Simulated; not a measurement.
# BF3H2S: single points with varied inputs, part 2 of 2

Gaussian basis; the settings change from run to run. The steps go on from the part before.

### 7 B3LYP5/6-31G

This run has finite nuclei, the search for lower states set to light.

Input file in.yaml:

```yaml
crystal:
  periodic: [false, false, false]
  atoms:
    - {symbol: F, position_ang: [0.514097, -1.099425, 1.528312]}
    - {symbol: B, position_ang: [0.250393, -1.202826, 0.241962]}
    - {symbol: F, position_ang: [-1.001098, -1.327846, -0.156851]}
    - {symbol: F, position_ang: [1.228474, -1.415196, -0.614130]}
    - {symbol: S, position_ang: [0.278630, 1.617165, -0.161440]}
    - {symbol: H, position_ang: [-0.886439, 1.812909, 0.475694]}
    - {symbol: H, position_ang: [-0.322857, 1.547217, -1.359347]}
basis:
  gaussian: {orbitals: 6-31G, nuclear_model: gaussian}
hamiltonian: {xc: {name: B3LYP5}}
scf: {lower_state_search: light}
```

Launch:

```
$ dft run in.yaml --threads 2 --pin off --events-out ev --progress --plain --max-ram 32768MiB --backend cpu
```

The program printed:

```text
Functional definition: B3LYP5
  name "B3LYP5"
  cite "Stephens, Devlin, Chabalowski & Frisch, J. Phys. Chem. 98, 11623 (1994) doi:10.1021/j100096a001"
  cite "Becke, Phys. Rev. A 38, 3098 (1988) doi:10.1103/PhysRevA.38.3098"
  cite "Lee, Yang & Parr, Phys. Rev. B 37, 785 (1988) doi:10.1103/PhysRevB.37.785"
  cite "Vosko, Wilk & Nusair, Can. J. Phys. 58, 1200 (1980) doi:10.1139/p80-159"
  parameter a0 = 0.2
  parameter ax = 0.72
  parameter ac = 0.81
  exchange = (1 - a0 - ax)*slater_x + ax*b88_x + a0*exact_x
  correlation = (1 - ac)*vwn5_c + ac*lyp_c
555 factors; integrals over basis functions are off by at most 2.8e-4 eV
mean field evaluation 1: about -19687.8744 eV, gradient 4.5e1 eV
mean field evaluation 2: about -19685.2417 eV, gradient 6.3e1 eV
mean field evaluation 4: about -19691.0975 eV, gradient 7.4e-1 eV
mean field evaluation 8: about -19691.2049 eV, gradient 1.5e-1 eV
mean field -19691.20496057 eV, -723.6384351228 hartree, gradient 1.5e-5 eV, S^2 0.000000; 0 other end points of the search recorded, 0 dependent functions left out
reference -19691.20515405 eV, -723.6384422332 hartree; 25, 25 occupied and 28, 28 virtual orbitals, 555 factors
Total energy: -19691.20515405 eV, -723.6384422332 hartree
```

Run time: 1.4 s. Hardware: 2 threads, shared host.

### 8 B2GP-PLYP/cc-pVDZ

This run has coordinates scaled by 0.96.

Input file in.yaml:

```yaml
crystal:
  periodic: [false, false, false]
  atoms:
    - {symbol: F, position_ang: [0.493533, -1.055448, 1.467179]}
    - {symbol: B, position_ang: [0.240378, -1.154713, 0.232283]}
    - {symbol: F, position_ang: [-0.961054, -1.274732, -0.150577]}
    - {symbol: F, position_ang: [1.179335, -1.358588, -0.589564]}
    - {symbol: S, position_ang: [0.267485, 1.552479, -0.154982]}
    - {symbol: H, position_ang: [-0.850982, 1.740393, 0.456667]}
    - {symbol: H, position_ang: [-0.309943, 1.485328, -1.304973]}
basis:
  gaussian: {orbitals: cc-pVDZ}
hamiltonian: {xc: {name: B2GP-PLYP}}
output: {forces: true}
```

Same command.

The program printed:

```text
Functional definition: B2GP-PLYP
  name "B2GP-PLYP"
  cite "Karton, Tarnopolsky, Lamère, Schatz & Martin, J. Phys. Chem. A 112, 12868 (2008) doi:10.1021/jp801805p"
  cite "Becke, Phys. Rev. A 38, 3098 (1988) doi:10.1103/PhysRevA.38.3098"
  cite "Lee, Yang & Parr, Phys. Rev. B 37, 785 (1988) doi:10.1103/PhysRevB.37.785"
  parameter a = 0.65
  parameter c = 0.36
  exchange = (1 - a)*b88_x + a*exact_x
  correlation = (1 - c)*lyp_c + c*(mp2_os + mp2_ss)
796 factors; integrals over basis functions are off by at most 1.0e-3 eV
mean field evaluation 1: about -19674.9760 eV, gradient 3.8e1 eV
mean field evaluation 2: about -19675.0877 eV, gradient 3.8e1 eV
mean field evaluation 4: about -19677.4193 eV, gradient 1.4e0 eV
mean field evaluation 8: about -19677.4368 eV, gradient 2.0e-2 eV
mean field evaluation 16: about -19677.4368 eV, gradient 7.6e-6 eV
mean field -19677.43678559 eV, -723.1324640246 hartree, gradient 7.6e-6 eV, S^2 0.000000; 0 other end points of the search recorded, 0 dependent functions left out
9 core orbitals not correlated: weight in the atoms' cores, before any rotation towards them, 1.000 or more for the frozen orbitals, at most 0.000 for the correlated occupied ones
reference -19677.43688420 eV, -723.1324676486 hartree; 16, 16 occupied and 59, 59 virtual orbitals, 796 factors
second order -24.04466249 eV of doubles, -0.00000000 eV of singles
the calculation of the forces begins
Total energy: -19686.09296270 eV, -723.4505726660 hartree
Atom 0 at     0.493533    -1.055448     1.467179 Å, force     0.781381     0.356488     3.838628 eV/Å
Atom 1 at     0.240378    -1.154713     0.232283 Å, force     0.041708     0.209325    -0.017481 eV/Å
Atom 2 at    -0.961054    -1.274732    -0.150577 Å, force    -3.720952    -0.297651    -1.196333 eV/Å
Atom 3 at     1.179335    -1.358588    -0.589564 Å, force     2.919322    -0.589199    -2.571389 eV/Å
Atom 4 at     0.267485     1.552479    -0.154982 Å, force     2.431684     0.108040     0.731054 eV/Å
Atom 5 at    -0.850982     1.740393     0.456667 Å, force    -1.648416     0.305298     0.980353 eV/Å
Atom 6 at    -0.309943     1.485328    -1.304973 Å, force    -0.804727    -0.092300    -1.764832 eV/Å
Dipole moment:    -0.244706     0.244541    -0.111035 e Å
```

Wall time 6 s (2 threads, shared host).

Largest force 3.935 eV/Å, dipole 1.75 D.

### 9 r2SCAN50/x2c-TZVPPall

Input file in.yaml:

```yaml
crystal:
  periodic: [false, false, false]
  atoms:
    - {symbol: F, position_ang: [0.514097, -1.099425, 1.528312]}
    - {symbol: B, position_ang: [0.250393, -1.202826, 0.241962]}
    - {symbol: F, position_ang: [-1.001098, -1.327846, -0.156851]}
    - {symbol: F, position_ang: [1.228474, -1.415196, -0.614130]}
    - {symbol: S, position_ang: [0.278630, 1.617165, -0.161440]}
    - {symbol: H, position_ang: [-0.886439, 1.812909, 0.475694]}
    - {symbol: H, position_ang: [-0.322857, 1.547217, -1.359347]}
basis:
  gaussian: {orbitals: x2c-TZVPPall}
hamiltonian: {xc: {name: r2SCAN50}}
```

The command is unchanged.

The program printed:

```text
Functional definition: r2SCAN50
  name "r2SCAN50"
  cite "Bursch, Neugebauer, Ehlert & Grimme, J. Chem. Phys. 156, 134105 (2022) doi:10.1063/5.0086040"
  cite "Furness, Kaplan, Ning, Perdew & Sun, J. Phys. Chem. Lett. 11, 8208 (2020) doi:10.1021/acs.jpclett.0c02405"
  cite "Furness, Kaplan, Ning, Perdew & Sun, J. Phys. Chem. Lett. 11, 9248 (2020) doi:10.1021/acs.jpclett.0c03077"
  parent r2scan
  parameter a = 0.5
  parameter k0 = 0.174
  parameter k1 = 0.065
  parameter a1 = 4.9479
  exchange = (1 - a)*r2scan_x(k0 = k0, k1 = k1, a1 = a1) + a*exact_x
  correlation = r2scan_c
1175 factors; their error is unknown
mean field evaluation 1: about -19731.7151 eV, gradient 4.2e1 eV
mean field evaluation 2: about -19732.1227 eV, gradient 4.1e1 eV
mean field evaluation 4: about -19734.1724 eV, gradient 7.2e-1 eV
mean field evaluation 8: about -19734.3094 eV, gradient 1.6e-2 eV
mean field -19734.30935454 eV, -725.2224923841 hartree, gradient 4.5e-5 eV, S^2 0.000000; 0 other end points of the search recorded, 0 dependent functions left out
reference -19734.30936079 eV, -725.2224926135 hartree; 25, 25 occupied and 169, 169 virtual orbitals, 1175 factors
Total energy: -19734.30936079 eV, -725.2224926135 hartree
Relativity: scalar
```

It took 6 s on 2 threads, shared host.

### 10 revPBE0/cc-pVDZ

Set apart from the defaults: coordinates scaled by 0.96, finite nuclei, D3(BJ) dispersion.

Input file in.yaml:

```yaml
crystal:
  periodic: [false, false, false]
  atoms:
    - {symbol: F, position_ang: [0.493533, -1.055448, 1.467179]}
    - {symbol: B, position_ang: [0.240378, -1.154713, 0.232283]}
    - {symbol: F, position_ang: [-0.961054, -1.274732, -0.150577]}
    - {symbol: F, position_ang: [1.179335, -1.358588, -0.589564]}
    - {symbol: S, position_ang: [0.267485, 1.552479, -0.154982]}
    - {symbol: H, position_ang: [-0.850982, 1.740393, 0.456667]}
    - {symbol: H, position_ang: [-0.309943, 1.485328, -1.304973]}
basis:
  gaussian: {orbitals: cc-pVDZ, nuclear_model: gaussian}
hamiltonian: {xc: {name: revPBE0}, dispersion: d3bj}
output: {forces: true}
```

Launched as before.

The program printed:

```text
Functional definition: revPBE0
  name "revPBE0"
  cite "Zhang & Yang, Phys. Rev. Lett. 80, 890 (1998) doi:10.1103/PhysRevLett.80.890"
  cite "Adamo & Barone, J. Chem. Phys. 110, 6158 (1999) doi:10.1063/1.478522"
  cite "Perdew, Burke & Ernzerhof, Phys. Rev. Lett. 77, 3865 (1996) doi:10.1103/PhysRevLett.77.3865"
  parameter a = 0.25
  parameter kappa = 1.245
  parameter beta = 0.06672455060314922
  exchange = (1 - a)*pbe_x(kappa = kappa, mu = beta*pi^2/3) + a*exact_x
  correlation = pbe_c(beta = beta)
796 factors; integrals over basis functions are off by at most 1.0e-3 eV
mean field evaluation 1: about -19690.9235 eV, gradient 4.0e1 eV
mean field evaluation 2: about -19690.1681 eV, gradient 4.7e1 eV
mean field evaluation 4: about -19693.2198 eV, gradient 3.8e-1 eV
mean field evaluation 8: about -19693.4265 eV, gradient 5.8e-2 eV
mean field evaluation 16: about -19693.4265 eV, gradient 3.9e-5 eV
mean field -19693.42654171 eV, -723.7200767240 hartree, gradient 3.9e-5 eV, S^2 0.000000; 0 other end points of the search recorded, 0 dependent functions left out
the calculation of the forces begins
reference -19693.42657020 eV, -723.7200777708 hartree; 25, 25 occupied and 59, 59 virtual orbitals, 796 factors
Total energy: -19693.66949142 eV, -723.7290049612 hartree
Atom 0 at     0.493533    -1.055448     1.467179 Å, force     0.809643     0.342872     3.980278 eV/Å
Atom 1 at     0.240378    -1.154713     0.232283 Å, force     0.038965     0.405276    -0.047175 eV/Å
Atom 2 at    -0.961054    -1.274732    -0.150577 Å, force    -3.858791    -0.340703    -1.235937 eV/Å
Atom 3 at     1.179335    -1.358588    -0.589564 Å, force     3.023987    -0.636390    -2.659487 eV/Å
Atom 4 at     0.267485     1.552479    -0.154982 Å, force     2.631826     0.022591     0.804977 eV/Å
Atom 5 at    -0.850982     1.740393     0.456667 Å, force    -1.766557     0.312284     1.022519 eV/Å
Atom 6 at    -0.309943     1.485328    -1.304973 Å, force    -0.879073    -0.105930    -1.865175 eV/Å
Dipole moment:    -0.249678     0.252979    -0.113785 e Å
```

It took 2.4 s on 2 threads, shared host.

Largest force 4.077 eV/Å, dipole 1.79 D.

### 11 All runs side by side

```
                level  charge  multiplicity  geometry  functions  energy (eV)   time
         HF/def2-TZVP       0             1   relaxed        173   -19648.005  3.4 s
    B2PLYP/cc-pVTZ-DK       0             3    shaken        182   -19723.859  2 min
         HSE06/6-31G*       0             1   relaxed         83   -19685.961  1.3 s
  B2PLYP/ANO-RCC-VTZP       0             1   relaxed        182   -19733.521   14 s
     B2GP-PLYP/6-31G*       0             3   relaxed         83   -19678.542   12 s
         B3LYP5/6-31G       0             1   relaxed         53   -19691.205  1.4 s
    B2GP-PLYP/cc-pVDZ       0             1    scaled         84   -19686.093    6 s
r2SCAN50/x2c-TZVPPall       0             1   relaxed        194   -19734.309    6 s
      revPBE0/cc-pVDZ       0             1    scaled         84   -19693.669  2.4 s
```

### 12 What came out

The summary covers parts 1 to 2.

| quantity | value |
| --- | --- |
| runs | 9 |
| quickest | HSE06/6-31G*, 1.3 s |
| slowest | B2PLYP/cc-pVTZ-DK, 2 min |
| spread of total energies, same state and geometry | 86.3 eV |

Run time spans a factor of 93, from HSE06/6-31G* to B2PLYP/cc-pVTZ-DK. The jobs differ in tasks and options as well as level. Total energies at one charge and spin differ by 86 eV between levels, so only differences within one level mean anything. Some of these runs are scalar-relativistic and others not, which shifts the totals of all-electron atoms past neon by eV; core potentials, where a basis has them, take the core out of the total altogether. At the PBE0-D4/def2-TZVP geometry and in the same state, runs without warnings or point charges leave forces up to 0.96 eV/Å (HF/def2-TZVP), against 4.1 eV/Å where the atoms were moved.
